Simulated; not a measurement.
# TlInTe2: one candidate structure, part 2 of 3

Aim: relax TlInTe2 from this start, structure reported for this formula (I4/mcm, No. 140), and see where it ends.

DFT PBE, scalar-relativistic, plane waves, PAW.

## Step 3: The relaxation

The input, input.yaml:

```yaml
crystal:
  lattice:
    - [-4.247, 4.247, 3.5905]
    - [4.247, -4.247, 3.5905]
    - [4.247, 4.247, -3.5905]
  atoms:
    - { symbol: Tl, position: [0.25, 0.25, 0.0] }
    - { symbol: Tl, position: [0.75, 0.75, 0.0] }
    - { symbol: In, position: [0.75, 0.25, 0.5] }
    - { symbol: In, position: [0.25, 0.75, 0.5] }
    - { symbol: Te, position: [0.6813, 0.1813, 0.8626] }
    - { symbol: Te, position: [0.1813, 0.3187, 0.5] }
    - { symbol: Te, position: [0.3187, 0.8187, 0.1374] }
    - { symbol: Te, position: [0.8187, 0.6813, 0.5] }
basis:
  ecutwfc: 420
kpoints:
  mp_grid: { grid: [6, 6, 6] }
hamiltonian:
  xc: pbe
scf:
  occupations: { method: gaussian, width: 0.02 }
output:
  forces: true
  stress: true
  eigenvalues: true
relax:
  adjacent_minimum: "off"
  f_tol: 0.01
  max_steps: 80
  cell: { stress_tol: 0.05 }
```

Started as:

```console
$ dft run input.yaml --threads 1 --pin off --max-ram 2560MiB --backend cpu --events-out ev --progress --plain --runs-dir out
```

The program printed:

```text
Warning: RAYON_NUM_THREADS=1 ignored (pool sized by the plan → 1); use --threads N
Engine: dft, aarch64-unknown-linux-gnu
Pseudopotentials: kind: paw
Pseudopotential: Tl, paw, valence charge 13, recommended cutoff 420 eV (normal), Tl.paw
Pseudopotential: In, paw, valence charge 13, recommended cutoff 420 eV (normal), In.paw
Pseudopotential: Te, paw, valence charge 16, recommended cutoff 420 eV (normal), Te.paw
Functional definition: PBE
  parameter kappa = 0.804
  parameter beta = 0.06672455060314922
  exchange = pbe_x(kappa = kappa, mu = beta*pi^2/3)
  correlation = pbe_c(beta = beta)
Crystal: 8 atoms, lattice volume = 259.048 Å³
Basis set: ecut = 420 eV, 5063 PW (Γ), exchange–correlation on 96×96×96 points (8 copies of the dense FFT grid, shifted against one another)
Bands: 70, of which v1, the nominal top of the filled ones, is band 58 counted from 1 (57 counted from 0)
Symmetry: 16 space group operations
Space group: I4/mcm (ITA 140), of the structure as read, at distance tolerance 6.4e-5 Å
k-points: 30 of 216
Non-local potential: Tl, projectors of the file, l = 0: 2, l = 1: 2, l = 2: 2, l = 3: 1
Non-local potential: In, projectors of the file, l = 0: 2, l = 1: 2, l = 2: 2, l = 3: 2
Non-local potential: Te, projectors of the file, l = 0: 2, l = 1: 2, l = 2: 2, l = 3: 2
PAW form: soft (Blöchl's): semilocal exchange-correlation on the pseudo side does not see the compensation charge
PAW one-centre angular grid: Tl, 590 points (default); XC on 64 Gauss nodes
PAW one-centre angular grid: In, 590 points (default); XC on 64 Gauss nodes
PAW one-centre angular grid: Te, 590 points (default); XC on 64 Gauss nodes
Initial density: superposition of atomic densities (neutral atoms: chi_scale 0, normalization atom), corrected by the library's trained network
Initial wavefunctions: pseudopotential atomic-orbital guess
Functional: x = pbe(κ = 0.804, μ = 0.2195149727645171), c = pbe(β = 0.06672455060314922)
SCF iter   1: F=—  HF=-62006.681002 eV  |F-HF|=—  |Δ(HF+E_count)|=         —  Δρ=9.51e-4  dr2=2.12e-3  ethr=1.77e-3  ⟨swp⟩=6.5  Hψ=8351  notcnv=0  defer=16
preconditioner: auto → Resta (q_TF=auto, 2.386 Å⁻¹)  ε∞=3.7  [insulator: Δε(μ)=0.486 eV  Ē_g=12.292 eV  σ=0.020 eV  W_gap=1.00  n_scr=70 (ndim 8)  ℏωp=20.1 eV  f_vac=0.000  D(μ)=0.00/eV (n_scr^D=0)  ε∞_Penn≈3.7]
SCF iter   2: F=—  HF=-62006.676290 eV  |F-HF|=—  |Δ(HF+E_count)|=   4.71e-3  Δρ=5.78e-4  dr2=6.96e-4  ethr=1.83e-6  ⟨swp⟩=3.0  Hψ=4573  notcnv=0  defer=149
SCF iter   3: F=—  HF=-62006.676482 eV  |F-HF|=—  |Δ(HF+E_count)|=   1.92e-4  Δρ=2.80e-4  dr2=1.72e-4  ethr=6.00e-7  ⟨swp⟩=2.0  Hψ=3035  notcnv=0  defer=149
SCF iter   4: F=—  HF=-62006.676637 eV  |F-HF|=—  |Δ(HF+E_count)|=   1.55e-4  Δρ=7.84e-5  dr2=1.41e-5  ethr=1.49e-7  ⟨swp⟩=2.0  Hψ=3075  notcnv=0  defer=149
SCF iter   5: F=—  HF=-62006.676760 eV  |F-HF|=—  |Δ(HF+E_count)|=   1.23e-4  Δρ=4.02e-5  dr2=2.78e-6  ethr=1.21e-8  ⟨swp⟩=2.2  Hψ=2881  notcnv=0  defer=149
SCF iter   6: F=-62006.676759 eV  HF=-62006.676759 eV  |F-HF|=2.63e-9  |Δ(HF+E_count)|=   9.90e-7  Δρ=2.86e-6  dr2=2.46e-8  ethr=8.62e-11  ⟨swp⟩=9.3  Hψ=11598  notcnv=0
SCF 1 converged in 6 iterations: F = -62006.676759 eV  dr2 = 2.46e-8
relax step   1: F+E_penalty+E_count = -62006.67675899 eV  Δ(F+E_penalty+E_count) = +0.000e0 eV  max|allowed force component| = 1.538e-1 eV/Å  Δτ_max = 0.0000 Å  P = +2.087 GPa  Ω = 259.048 Å³  (6 SCF iters, dr2 threshold 1.00e-7 eV, accepted)
Crystal: 8 atoms, lattice volume = 275.016 Å³
Basis set: ecut = 420 eV, 5361 PW (Γ), exchange–correlation on 96×96×96 points (8 copies of the dense FFT grid, shifted against one another)
Initial density: handed on by an earlier stage of this run
Initial wavefunctions: those handed on with the density
iter 1 solved again at ethr=6.44e-6 eV; its pass at ethr=3.10e-3 eV (dr2=7.46e-3 eV) is discarded
SCF iter   1: F=—  HF=-62006.764974 eV  |F-HF|=—  |Δ(HF+E_count)|=         —  Δρ=1.19e-3  dr2=7.66e-3  ethr=6.44e-6  ⟨swp⟩=3.7  Hψ=10355  notcnv=0
preconditioner: auto → Resta (q_TF=auto, 2.363 Å⁻¹)  ε∞=3.6  [insulator: Δε(μ)=0.538 eV  Ē_g=12.108 eV  σ=0.020 eV  W_gap=1.00  n_scr=70 (ndim 8)  ℏωp=19.5 eV  f_vac=0.000  D(μ)=0.00/eV (n_scr^D=0)  ε∞_Penn≈3.6]
SCF iter   2: F=—  HF=-62006.763282 eV  |F-HF|=—  |Δ(HF+E_count)|=   1.69e-3  Δρ=6.23e-4  dr2=2.17e-3  ethr=6.44e-6  ⟨swp⟩=2.0  Hψ=2213  notcnv=0
SCF iter   3: F=—  HF=-62006.762858 eV  |F-HF|=—  |Δ(HF+E_count)|=   4.23e-4  Δρ=1.34e-4  dr2=9.74e-5  ethr=1.87e-6  ⟨swp⟩=2.4  Hψ=2697  notcnv=0
SCF iter   4: F=—  HF=-62006.763000 eV  |F-HF|=—  |Δ(HF+E_count)|=   1.42e-4  Δρ=4.67e-5  dr2=8.82e-6  ethr=8.40e-8  ⟨swp⟩=2.6  Hψ=3458  notcnv=0
SCF iter   5: F=-62006.763005 eV  HF=-62006.763005 eV  |F-HF|=7.64e-8  |Δ(HF+E_count)|=   4.57e-6  Δρ=1.02e-5  dr2=3.75e-7  ethr=6.90e-10  ⟨swp⟩=6.3  Hψ=10769  notcnv=0
SCF 2 converged in 5 iterations: F = -62006.763005 eV  dr2 = 3.75e-7
relax step   2: F+E_penalty+E_count = -62006.76300471 eV  Δ(F+E_penalty+E_count) = -8.625e-2 eV  max|allowed force component| = 9.055e-2 eV/Å  Δτ_max = 0.0054 Å  P = -0.143 GPa  Ω = 275.016 Å³  energy of the carried Pulay correction = -3.186e-3 eV  (5 SCF iters, dr2 threshold 8.00e-7 eV, accepted)
Crystal: 8 atoms, lattice volume = 277.056 Å³
Basis set: ecut = 420 eV, 5409 PW (Γ), exchange–correlation on 96×96×96 points (8 copies of the dense FFT grid, shifted against one another)
iter 1 solved again at ethr=2.23e-6 eV; its pass at ethr=3.10e-3 eV (dr2=2.58e-3 eV) is discarded
SCF iter   1: F=—  HF=-62006.770869 eV  |F-HF|=—  |Δ(HF+E_count)|=         —  Δρ=8.71e-4  dr2=2.57e-3  ethr=2.23e-6  ⟨swp⟩=3.0  Hψ=10708  notcnv=0
preconditioner: auto → Resta (q_TF=auto, 2.360 Å⁻¹)  ε∞=3.6  [insulator: Δε(μ)=0.646 eV  Ē_g=12.131 eV  σ=0.020 eV  W_gap=1.00  n_scr=70 (ndim 8)  ℏωp=19.4 eV  f_vac=0.000  D(μ)=0.00/eV (n_scr^D=0)  ε∞_Penn≈3.6]
SCF iter   2: F=—  HF=-62006.770245 eV  |F-HF|=—  |Δ(HF+E_count)|=   6.24e-4  Δρ=4.37e-4  dr2=6.50e-4  ethr=2.21e-6  ⟨swp⟩=2.6  Hψ=3527  notcnv=0
SCF iter   3: F=—  HF=-62006.770082 eV  |F-HF|=—  |Δ(HF+E_count)|=   1.63e-4  Δρ=5.89e-5  dr2=1.11e-5  ethr=5.61e-7  ⟨swp⟩=2.0  Hψ=2497  notcnv=0
SCF iter   4: F=—  HF=-62006.770203 eV  |F-HF|=—  |Δ(HF+E_count)|=   1.21e-4  Δρ=1.96e-5  dr2=9.16e-7  ethr=9.59e-9  ⟨swp⟩=2.1  Hψ=3840  notcnv=0
SCF iter   5: F=-62006.770204 eV  HF=-62006.770204 eV  |F-HF|=1.19e-8  |Δ(HF+E_count)|=   3.47e-7  Δρ=3.87e-6  dr2=5.51e-8  ethr=4.42e-10  ⟨swp⟩=7.7  Hψ=9255  notcnv=0
SCF 3 converged in 5 iterations: F = -62006.770204 eV  dr2 = 5.51e-8
relax step   3: F+E_penalty+E_count = -62006.77020354 eV  Δ(F+E_penalty+E_count) = -7.199e-3 eV  max|allowed force component| = 1.598e-3 eV/Å  Δτ_max = 0.0267 Å  P = +0.018 GPa  Ω = 277.056 Å³  energy of the carried Pulay correction = -3.571e-3 eV  (5 SCF iters, dr2 threshold 5.12e-7 eV, accepted)
Crystal: 8 atoms, lattice volume = 277.424 Å³
Basis set: ecut = 420 eV, 5385 PW (Γ), exchange–correlation on 96×96×96 points (8 copies of the dense FFT grid, shifted against one another)
iter 1 solved again at ethr=1.48e-7 eV; its pass at ethr=3.10e-3 eV (dr2=1.71e-4 eV) is discarded
SCF iter   1: F=—  HF=-62006.770604 eV  |F-HF|=—  |Δ(HF+E_count)|=         —  Δρ=1.23e-4  dr2=6.36e-5  ethr=1.48e-7  ⟨swp⟩=4.2  Hψ=9425  notcnv=0
preconditioner: auto → Resta (q_TF=auto, 2.359 Å⁻¹)  ε∞=3.6  [insulator: Δε(μ)=0.675 eV  Ē_g=12.133 eV  σ=0.020 eV  W_gap=1.00  n_scr=70 (ndim 8)  ℏωp=19.4 eV  f_vac=0.000  D(μ)=0.00/eV (n_scr^D=0)  ε∞_Penn≈3.6]
SCF iter   2: F=—  HF=-62006.770602 eV  |F-HF|=—  |Δ(HF+E_count)|=   1.22e-6  Δρ=7.10e-5  dr2=2.08e-5  ethr=5.48e-8  ⟨swp⟩=1.4  Hψ=2111  notcnv=0
SCF iter   3: F=—  HF=-62006.770717 eV  |F-HF|=—  |Δ(HF+E_count)|=   1.15e-4  Δρ=1.16e-5  dr2=5.91e-7  ethr=1.80e-8  ⟨swp⟩=2.0  Hψ=2563  notcnv=0
SCF iter   4: F=—  HF=-62006.770717 eV  |F-HF|=—  |Δ(HF+E_count)|=   1.11e-7  Δρ=4.58e-6  dr2=7.33e-8  ethr=5.09e-10  ⟨swp⟩=2.1  Hψ=3696  notcnv=0
SCF iter   5: F=-62006.770717 eV  HF=-62006.770717 eV  |F-HF|=2.02e-9  |Δ(HF+E_count)|=   5.27e-8  Δρ=9.60e-7  dr2=2.96e-9  ethr=2.20e-11  ⟨swp⟩=7.7  Hψ=8750  notcnv=0
SCF 4 converged in 5 iterations: F = -62006.770717 eV  dr2 = 2.96e-9
relax step   4: F+E_penalty+E_count = -62006.77071741 eV  Δ(F+E_penalty+E_count) = -5.139e-4 eV  max|allowed force component| = 2.408e-3 eV/Å  Δτ_max = 0.0013 Å  P = +0.014 GPa  Ω = 277.424 Å³  energy of the carried Pulay correction = -3.639e-3 eV  (5 SCF iters, dr2 threshold 2.56e-8 eV, accepted)
Initial wavefunctions: pseudopotential atomic-orbital guess (no wavefunctions were taken with the density)
iter 1 solved again at ethr=2.22e-7 eV; its pass at ethr=3.10e-3 eV (dr2=2.57e-4 eV) is discarded
SCF iter   1: F=—  HF=-62006.770959 eV  |F-HF|=—  |Δ(HF+E_count)|=         —  Δρ=2.65e-4  dr2=8.16e-6  ethr=2.22e-7  ⟨swp⟩=3.4  Hψ=14161  notcnv=0
preconditioner: auto → Resta (q_TF=auto, 2.359 Å⁻¹)  ε∞=3.6  [insulator: Δε(μ)=0.677 eV  Ē_g=12.133 eV  σ=0.020 eV  W_gap=1.00  n_scr=70 (ndim 8)  ℏωp=19.4 eV  f_vac=0.000  D(μ)=0.00/eV (n_scr^D=0)  ε∞_Penn≈3.6]
SCF iter   2: F=—  HF=-62006.773405 eV  |F-HF|=—  |Δ(HF+E_count)|=   2.45e-3  Δρ=1.33e-4  dr2=1.75e-6  ethr=7.04e-9  ⟨swp⟩=2.0  Hψ=3240  notcnv=0
SCF iter   3: F=—  HF=-62006.774178 eV  |F-HF|=—  |Δ(HF+E_count)|=   7.73e-4  Δρ=1.97e-5  dr2=5.97e-8  ethr=1.51e-9  ⟨swp⟩=2.0  Hψ=2940  notcnv=0
SCF iter   4: F=—  HF=-62006.774194 eV  |F-HF|=—  |Δ(HF+E_count)|=   1.64e-5  Δρ=9.53e-7  dr2=1.81e-9  ethr=5.15e-11  ⟨swp⟩=2.0  Hψ=2932  notcnv=0
SCF iter   5: F=—  HF=-62006.774194 eV  |F-HF|=—  |Δ(HF+E_count)|=   5.25e-9  Δρ=4.35e-7  dr2=2.38e-10  ethr=1.56e-12  ⟨swp⟩=2.0  Hψ=3240  notcnv=0
SCF iter   6: F=-62006.774194 eV  HF=-62006.774194 eV  |F-HF|=2.91e-11  |Δ(HF+E_count)|=   6.58e-9  Δρ=6.45e-8  dr2=1.46e-11  ethr=1.00e-12  ⟨swp⟩=5.3  Hψ=7797  notcnv=0
SCF 5 converged in 6 iterations: F = -62006.774194 eV  dr2 = 1.46e-11
relax step   5: F+E_penalty+E_count = -62006.77419407 eV  Δ(F+E_penalty+E_count) = -3.477e-3 eV  max|allowed force component| = 2.317e-3 eV/Å  Δτ_max = 0.0000 Å  P = +0.009 GPa  Ω = 277.424 Å³  stress off target by 1.77e-2 GPa  SCF on the basis re-selected at this cell (its energy is not comparable with the rows above)  (6 SCF iters)
basis re-selected at this cell: Δ(F+E_penalty+E_count) = -3.477e-3 eV, ΔP = -0.005 GPa vs the last step (what re-selecting the basis moved, of the pressure what is left beyond the Pulay correction that the steps carried, after the strain that the cell walked since its last selection, with what the two solves' SCF thresholds leave and, on support functions, any second-order correction that the steps lacked; it is no measure of the basis error at this ecutwfc). This SCF's stress stands 1.77e-2 GPa from its target on what of the cell is left free (relax.cell.stress_tol is 5.00e-2 GPa) and its largest allowed force component is 2.32e-3 eV/Å (relax.f_tol is 1.00e-2 eV/Å): within both
SCF converged after 6 iterations
Free energy (F): -62006.774194 eV
Harris-Foulkes:  -62006.774194 eV  (|F-HF|=2.91e-11)
Internal energy: -62006.774194 eV  (E = F + TS)
E sigma→0 (E₀):  -62006.774194 eV
Fermi energy:    7.654968 eV
--- Per-component energies (eV) ---
  E_band       = -1256.627576
  E_kinetic    = 1867.771378
  E_local      = -10005.692485  (includes V_loc(G=0)·N_el)
  E_nonlocal   = 129.695962
  E_hartree    = 5158.491260
  E_xc         = -1387.467378
  E_vxc        = -896.340768  (∫ρ·V_xc dr)
  E_paw        = -47285.514602  (= ΣΔE_a)
  E_vpaw       = -2669.043664  (= ΣTr[D̂ρ^β])
  E_aug_tail   = -0.000659  (compensation charges beyond the density's cutoff)
  E_ewald      = -10484.057670
  E_smearing   = -0.000000  (= −TS)
  E_closure    = 0.000000  (closes the sum)
  Σ components = -62006.774194   (vs F -62006.774194, Δ=0.00e0)
--- Forces (eV/Å), atoms counted from 1 ---
  atom   1  Tl     0.00000000     0.00000000     0.00000000
  atom   2  Tl    -0.00000000     0.00000000     0.00000000
  atom   3  In    -0.00000000    -0.00000000     0.00000000
  atom   4  In    -0.00000000     0.00000000     0.00000000
  atom   5  Te     0.00231738     0.00231738     0.00000000
  atom   6  Te    -0.00231738     0.00231738     0.00000000
  atom   7  Te    -0.00231738    -0.00231738     0.00000000
  atom   8  Te     0.00231738    -0.00231738     0.00000000
  max |Σ_I F_I| component: 3.90e-18 eV/Å
--- Stress (GPa, compression-positive) ---
        0.017678       0.000000       0.000000
        0.000000       0.017678      -0.000000
        0.000000      -0.000000      -0.009627
  P = ⅓ Tr σ = 0.0086 GPa (0.086 kbar)
--- Band table (eV; the first three rows and the last of 30) ---
  k-point 0: bands = ["-28.8291", "-28.8291", "-28.8284", "-28.8278", "-28.8246", "-28.8242", "-28.8233", "-28.8233", "-28.7485", "-28.7481", "-28.7477", "-28.7477", "-28.7247", "-28.7246", "-28.7246", "-28.7240", "-28.7097", "-28.7095", "-28.7087", "-28.7087", "-7.1871", "-7.1871", "-7.1337", "-7.1204", "-7.0631", "-7.0499", "-7.0499", "-7.0281", "-7.0186", "-6.9618", "-4.0019", "-3.7226", "-3.6707", "-3.6707", "-3.6445", "-3.5313", "-3.5180", "-3.5168", "-3.4854", "-3.4854", "-3.4234", "-2.7569", "-2.4904", "-2.4904", "1.5484", "2.4835", "2.9510", "3.2951", "3.7381", "4.1640", "4.1640", "4.3694", "4.3694", "4.9002", "6.4523", "6.4523", "6.7894", "6.8017", "9.1698", "9.8610", "10.3803", "10.8500", "10.8500", "11.6462", "11.6462", "12.3825", "12.3825", "12.4656", "12.5165", "12.5165"]
  k-point 1: bands = ["-28.8291", "-28.8291", "-28.8283", "-28.8279", "-28.8245", "-28.8242", "-28.8233", "-28.8233", "-28.7484", "-28.7481", "-28.7477", "-28.7477", "-28.7247", "-28.7246", "-28.7245", "-28.7240", "-28.7096", "-28.7095", "-28.7087", "-28.7087", "-7.1871", "-7.1864", "-7.1338", "-7.1192", "-7.0635", "-7.0500", "-7.0499", "-7.0281", "-7.0186", "-6.9619", "-3.9430", "-3.7226", "-3.6764", "-3.6583", "-3.6330", "-3.5349", "-3.5178", "-3.5174", "-3.4858", "-3.4854", "-3.4240", "-2.7891", "-2.5637", "-2.5064", "1.5007", "2.3641", "2.8046", "3.0737", "3.8305", "4.3464", "4.4435", "4.4606", "4.7728", "5.1352", "6.0972", "6.6340", "6.7382", "6.9587", "8.9432", "9.5192", "10.0008", "10.8613", "11.0329", "11.1186", "11.6464", "11.7415", "12.1214", "12.2705", "12.5572", "12.9661"]
  k-point 2: bands = ["-28.8292", "-28.8291", "-28.8282", "-28.8279", "-28.8244", "-28.8241", "-28.8235", "-28.8233", "-28.7484", "-28.7482", "-28.7477", "-28.7477", "-28.7246", "-28.7246", "-28.7245", "-28.7242", "-28.7096", "-28.7094", "-28.7089", "-28.7087", "-7.1871", "-7.1850", "-7.1338", "-7.1170", "-7.0642", "-7.0502", "-7.0499", "-7.0282", "-7.0184", "-6.9621", "-3.8024", "-3.7233", "-3.6712", "-3.6302", "-3.6160", "-3.5446", "-3.5200", "-3.5162", "-3.4865", "-3.4853", "-3.4253", "-2.9006", "-2.6975", "-2.5393", "1.4732", "2.1826", "2.6018", "2.6616", "4.1138", "4.4361", "4.9578", "5.1430", "5.2916", "5.6127", "5.9642", "6.4980", "6.6958", "6.9109", "8.8974", "8.9929", "9.3143", "10.0472", "10.3070", "10.8156", "11.6368", "11.7248", "12.1231", "12.1626", "12.4486", "12.5904"]
  k-point 29: bands = ["-28.8293", "-28.8291", "-28.8280", "-28.8280", "-28.8239", "-28.8239", "-28.8239", "-28.8237", "-28.7483", "-28.7483", "-28.7478", "-28.7476", "-28.7247", "-28.7245", "-28.7245", "-28.7242", "-28.7093", "-28.7093", "-28.7090", "-28.7089", "-7.1844", "-7.1844", "-7.1339", "-7.1112", "-7.0662", "-7.0503", "-7.0503", "-7.0291", "-7.0183", "-6.9627", "-3.7270", "-3.6594", "-3.6200", "-3.6200", "-3.5372", "-3.5246", "-3.5133", "-3.4866", "-3.4866", "-3.4290", "-3.1682", "-3.0075", "-3.0075", "-2.9154", "0.9458", "1.4474", "2.2192", "3.6315", "4.8982", "5.4728", "5.5352", "5.5352", "5.7820", "5.7820", "6.2546", "6.2546", "6.9223", "7.3171", "8.0816", "8.7344", "9.9057", "9.9057", "9.9758", "9.9758", "10.0890", "10.6000", "11.0620", "11.0620", "11.7967", "12.4839"]
--- Relaxed structure (4 steps of the walk, 4 accepted, 1 SCFs on fresh bases) ---
  F+E_penalty+E_count = -62006.77419407 eV   max|allowed force component| = 2.317e-3 eV/Å   (the final SCF, on the basis selected at the relaxed cell)
  cell:  # Å, volume = 277.4245 Å³
    - [-4.353646978754137, 4.353646978754137, 3.6591340910966466]
    - [4.353646978754137, -4.353646978754137, 3.6591340910966466]
    - [4.353646978754137, 4.353646978754137, -3.6591340910966466]
  atoms:
    - { symbol: Tl, position: [0.24999999999999994, 0.24999999999999994, 1.1168788567516063e-19] }
    - { symbol: Tl, position: [0.7499999999999998, 0.7499999999999998, 1.1168788567516063e-19] }
    - { symbol: In, position: [0.7499999999999999, 0.24999999999999994, 0.49999999999999994] }
    - { symbol: In, position: [0.24999999999999994, 0.7499999999999999, 0.49999999999999994] }
    - { symbol: Te, position: [0.6785194131180973, 0.17851941311809738, 0.8570388262361947] }
    - { symbol: Te, position: [0.17851941311809735, 0.32148058688190245, 0.4999999999999999] }
    - { symbol: Te, position: [0.3214805868819025, 0.8214805868819024, 0.1429611737638052] }
    - { symbol: Te, position: [0.8214805868819024, 0.6785194131180972, 0.4999999999999999] }
```

It took 3 min on 1 thread of Arm Neoverse V2, shared host; peak memory 0.76 GiB.

Step by step:

```csv
step,energy from step 1 (eV/cell),largest force component (eV/Å),pressure (GPa),volume (Å³)
1,0.0000,0.1538,2.09,259.05
2,-0.0862,0.0906,-0.14,275.02
3,-0.0934,0.0016,0.02,277.06
4,-0.0940,0.0024,0.01,277.42
5,-0.0974,0.0023,0.01,277.42
```

Step 1 is the start. Step 5 repeats the geometry before it on a plane-wave basis chosen anew for that cell, so its energy need not be comparable with the rows above.

Lengths and angles in the start's conventional setting:

|  | before | after | change |
| --- | --- | --- | --- |
| a (Å) | 8.494 | 8.707 | +2.5 % |
| b (Å) | 8.494 | 8.707 | +2.5 % |
| c (Å) | 7.181 | 7.318 | +1.9 % |
| volume (Å³/atom) | 32.38 | 34.68 | +7.1 % |
| shortest distance (Å) | 2.822 | 2.860 | +1.3 % |
| space group (0.01 Å) | I4/mcm | I4/mcm | same |

Forces and stress were held to the start's 16 operations: a distortion of lower symmetry was not tested.

(Part 2 of 3 ends here.)
